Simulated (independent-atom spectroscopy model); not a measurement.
# Characterising Ta5Ge3 on paper

Aim: from the formula and density of Ta5Ge3, work out its core-loss edges, its thin-foil X-ray spectrum, its fluorescence spectrum and its attenuation of X-rays.

The numbers are computed with independent-atom spectroscopy model (version 2): independent atoms, textbook formulas over atomic cross sections; no chemical shifts or fine structure; level and line energies, yields and scattering factors come from tables.

## Step 1: Composition and density

```
formula          : Ta5Ge3
density          : 14.095 g/cm³ (from a DFT-relaxed cell)
molar mass       : 1122.63 g/mol
atoms per volume : 60.5 per nm³
```

| element | atoms (%) | mass (%) |
| --- | --- | --- |
| Ta | 62.5 | 80.6 |
| Ge | 37.5 | 19.4 |

## Step 2: Energy-loss signals

Model: core-loss signal of a thin specimen = atoms x partial cross section (first Born, Dirac-Hartree-Slater continuum), each subshell from its own tabulated edge; single scattering, no white lines; K, p, d and f edges from 35 to 3200 eV, the lower partner alone where a pair is split widely.

Settings:

```json
{
  "elements": ["Ta", "Ge"],
  "counts": [5, 3],
  "density": 14.095,
  "beam_energy": 100,
  "collection_angle": 10,
  "window": 50
}
```

Units: density in g/cm³, beam_energy in keV, collection_angle in mrad, window in eV.

The script writes no log. Its result record:

```text
status: converged
edge_element: ["Ge", "Ta", "Ta", "Ge", "Ta", "Ta"]
edge_name: ["M23", "N45", "N3", "L3", "M5", "M3"]
edge_energy [eV]: [120.8, 226.4, 400.9, 1217.0, 1735.0, 2194.0]
edge_cross_section [b]: [6952.0, 2880.5, 662.95, 158.24, 59.397, 12.682]
edge_signal [% of strongest]: [100.0, 69.057, 15.893, 2.2762, 1.424, 0.30403]
```

Spectrum (EELS), without widths or background.

```
Ge M23 120.8       100 ################################
Ta N45 226.4      69.1 ##############################
 Ta N3 400.9      15.9 #######################
  Ge L3 1217      2.28 #############
  Ta M5 1735      1.42 ###########
  Ta M3 2194     0.304 ###
```
(bars on a logarithmic scale, % of the strongest)

## Step 3: Thin-foil X-ray spectrum

Model: thin-foil X-ray emission: photons = atoms x relativistic binary-encounter-Bethe cross section (averaged denominator) with Coster-Kronig feeding x tabulated yield and branching; no absorption or detector response; main K, L (from Ca) and M (from Gd) lines over 0.5 percent, close pairs merged.

Settings:

```json
{
  "elements": ["Ta", "Ge"],
  "counts": [5, 3],
  "density": 14.095,
  "beam_energy": 200.0,
  "range_end": 40
}
```

Units: density in g/cm³, beam_energy in keV, range_end in keV.

The script writes no log. Its result record:

```text
status: converged
line_element: ["Ge", "Ge", "Ge", "Ge", "Ge", "Ta", "Ta", "Ta", "Ta", "Ta", "Ta", "Ta", "Ta", "Ta", "Ta", "Ge", "Ta", "Ge", "Ta"]
line_name: ["Ll", "Ln", "La1+2", "Lb1", "Lb3+4", "Ma1+2", "Mb", "Ll", "La1+2", "Ln", "Lb4", "Lb6", "Lb1", "Lb3", "Lb2+15", "Ka1+2", "Lg1", "Kb1+3", "Lg2+3"]
line_energy [keV]: [1.0367, 1.0678, 1.188, 1.2191, 1.291, 1.7094, 1.7657, 7.1731, 8.1401, 8.4281, 9.2128, 9.3156, 9.3429, 9.4875, 9.6506, 9.8758, 10.895, 10.98, 11.251]
line_intensity [% of strongest]: [1.6904, 0.64382, 34.504, 14.59, 1.8944, 100.0, 31.321, 2.543, 55.117, 0.62268, 4.3578, 0.6055, 23.196, 5.5426, 9.6613, 28.993, 4.2666, 4.1526, 2.4924]
```

Spectrum (EDX); heights are relative areas.

```
    Ge Lℓ 1.037      1.69 #
    Ge Lη 1.068     0.644 
 Ge Lα1+2 1.188      34.5 ###########
   Ge Lβ1 1.219      14.6 #####
 Ge Lβ3+4 1.291      1.89 #
 Ta Mα1+2 1.709       100 ################################
    Ta Mβ 1.766      31.3 ##########
    Ta Lℓ 7.173      2.54 #
 Ta Lα1+2 8.140      55.1 ##################
    Ta Lη 8.428     0.623 
   Ta Lβ4 9.213      4.36 #
   Ta Lβ6 9.316     0.605 
   Ta Lβ1 9.343      23.2 #######
   Ta Lβ3 9.488      5.54 ##
Ta Lβ2+15 9.651      9.66 ###
 Ge Kα1+2 9.876      29.0 #########
   Ta Lγ1 10.89      4.27 #
 Ge Kβ1+3 10.98      4.15 #
 Ta Lγ2+3 11.25      2.49 #
```
(% of the strongest)

## Step 4: XRF spectrum

Model: primary fluorescence of a thick sample under monochromatic X-rays (Sherman equation, cascade cross sections of xraylib); no secondary enhancement or detector response; lines over 1 keV and 0.3 percent, close pairs merged; depth is the 1/e depth of the way in and out.

Settings:

```json
{
  "elements": ["Ta", "Ge"],
  "counts": [5, 3],
  "density": 14.095,
  "photon_energy": 17.479,
  "incidence_angle": 45,
  "take_off_angle": 45
}
```

Units: density in g/cm³, photon_energy in keV, incidence_angle in degrees, take_off_angle in degrees.

The script writes no log. Its result record:

```text
status: converged
line_element: ["Ta", "Ta", "Ta", "Ta", "Ta", "Ta", "Ta", "Ta", "Ta", "Ta", "Ge", "Ta", "Ge", "Ta"]
line_name: ["Ma1+2", "Mb", "Ll", "La1+2", "Ln", "Lb4", "Lb6", "Lb1", "Lb3", "Lb2+15", "Ka1+2", "Lg1", "Kb1+3", "Lg2+3"]
line_energy [keV]: [1.7094, 1.7657, 7.1731, 8.1401, 8.4281, 9.2128, 9.3156, 9.3429, 9.4875, 9.6506, 9.8758, 10.895, 10.98, 11.251]
line_intensity [% of strongest]: [2.0858, 0.51529, 3.5611, 95.353, 1.6941, 11.6, 1.2797, 73.303, 15.359, 21.412, 100.0, 10.111, 10.115, 3.9237]
line_depth [um]: [0.27621, 0.20033, 1.8174, 2.2452, 2.3709, 2.7012, 2.743, 2.754, 2.8119, 2.8763, 2.9636, 2.0651, 2.0929, 1.5975]
```

Spectrum (XRF), without widths or background.

```
 Ta Mα1+2 1.709      2.09 #
    Ta Mβ 1.766     0.515 
    Ta Lℓ 7.173      3.56 #
 Ta Lα1+2 8.140      95.4 ###############################
    Ta Lη 8.428      1.69 #
   Ta Lβ4 9.213      11.6 ####
   Ta Lβ6 9.316      1.28 
   Ta Lβ1 9.343      73.3 #######################
   Ta Lβ3 9.488      15.4 #####
Ta Lβ2+15 9.651      21.4 #######
 Ge Kα1+2 9.876       100 ################################
   Ta Lγ1 10.89      10.1 ###
 Ge Kβ1+3 10.98      10.1 ###
 Ta Lγ2+3 11.25      3.92 #
```
(% of the strongest)

## Step 5: Attenuation of hard X-rays

Model: mass attenuation by the mixture rule over the Elam, Ravel and Sieber tables (photoabsorption, coherent and incoherent scattering); narrow-beam half-value layer.

Settings:

```json
{
  "elements": ["Ta", "Ge"],
  "counts": [5, 3],
  "density": 14.095,
  "photon_energy": [8.048, 10, 11.5, 13.4, 15, 17.48, 40, 53.1, 140.5, 200]
}
```

Units: density in g/cm³, photon_energy in keV.

The script writes no log. Its result record:

```text
status: converged
mass_attenuation [cm^2/g]: [143.26, 199.0, 217.86, 167.32, 125.78, 84.278, 9.469, 4.4891, 1.5089, 0.64475]
half_value_layer [mm]: [0.0034327, 0.0024712, 0.0022572, 0.002939, 0.0039099, 0.0058351, 0.051935, 0.10955, 0.3259, 0.76272]
photo_share [%]: [96.698, 98.041, 98.443, 98.277, 97.979, 97.47, 91.825, 88.028, 87.691, 78.44]
coherent_share [%]: [3.2701, 1.932, 1.5305, 1.6849, 1.9674, 2.4426, 7.117, 9.6344, 5.5655, 6.8912]
incoherent_share [%]: [0.03148, 0.026497, 0.02655, 0.037992, 0.053949, 0.087443, 1.0581, 2.3377, 6.7434, 14.669]
```

Linear coefficient and transmission through 1 mm:

| energy (keV) | μ/ρ (cm²/g) | μ (1/cm) | half-value layer (mm) | through 1 mm |
| --- | --- | --- | --- | --- |
| 8.048 | 143 | 2020 | 0.00343 | < 1e-13 |
| 10.00 | 199 | 2800 | 0.00247 | < 1e-13 |
| 11.50 | 218 | 3070 | 0.00226 | < 1e-13 |
| 13.40 | 167 | 2360 | 0.00294 | < 1e-13 |
| 15.00 | 126 | 1770 | 0.00391 | < 1e-13 |
| 17.48 | 84.3 | 1190 | 0.00584 | < 1e-13 |
| 40.00 | 9.47 | 133 | 0.0519 | 1.6e-06 |
| 53.10 | 4.49 | 63.3 | 0.110 | 0.0018 |
| 140.5 | 1.51 | 21.3 | 0.326 | 0.12 |
| 200.0 | 0.645 | 9.09 | 0.763 | 0.40 |

## Step 6: Summary of results

| quantity | value |
| --- | --- |
| strongest loss edge | Ge M23, 120.8 eV |
| strongest thin-foil line | Ta Mα1+2, 1.709 keV |
| strongest fluorescence line | Ge Kα1+2, 9.876 keV |
| depth of that line | 2.96 μm |
| half-value layer at 8.048 and 200.0 keV | 0.00343 and 0.763 mm |

In words: In the loss spectrum the strongest is Ge M23 at 120.8 eV; Ge gives 54 % of the summed signal with 38 % of the atoms. In the thin-foil spectrum the strongest is Ta Mα1+2 at 1.709 keV; Ta gives 73 % of the summed signal with 62 % of the atoms. Ta Lγ1 and Ge Kβ1+3 lie only 85 eV apart and may overlap. In the fluorescence the strongest is Ge Kα1+2 at 9.876 keV; Ta gives 69 % of the summed signal with 62 % of the atoms. Ta Lα1+2 follows closely at 95 %. Photoabsorption leads over the whole range asked. μ/ρ rises across an edge between 8.048 and 10 keV, and between 10 and 11.5 keV. Bonding is absent from the model, so shifts and fine structure near edges are missing.
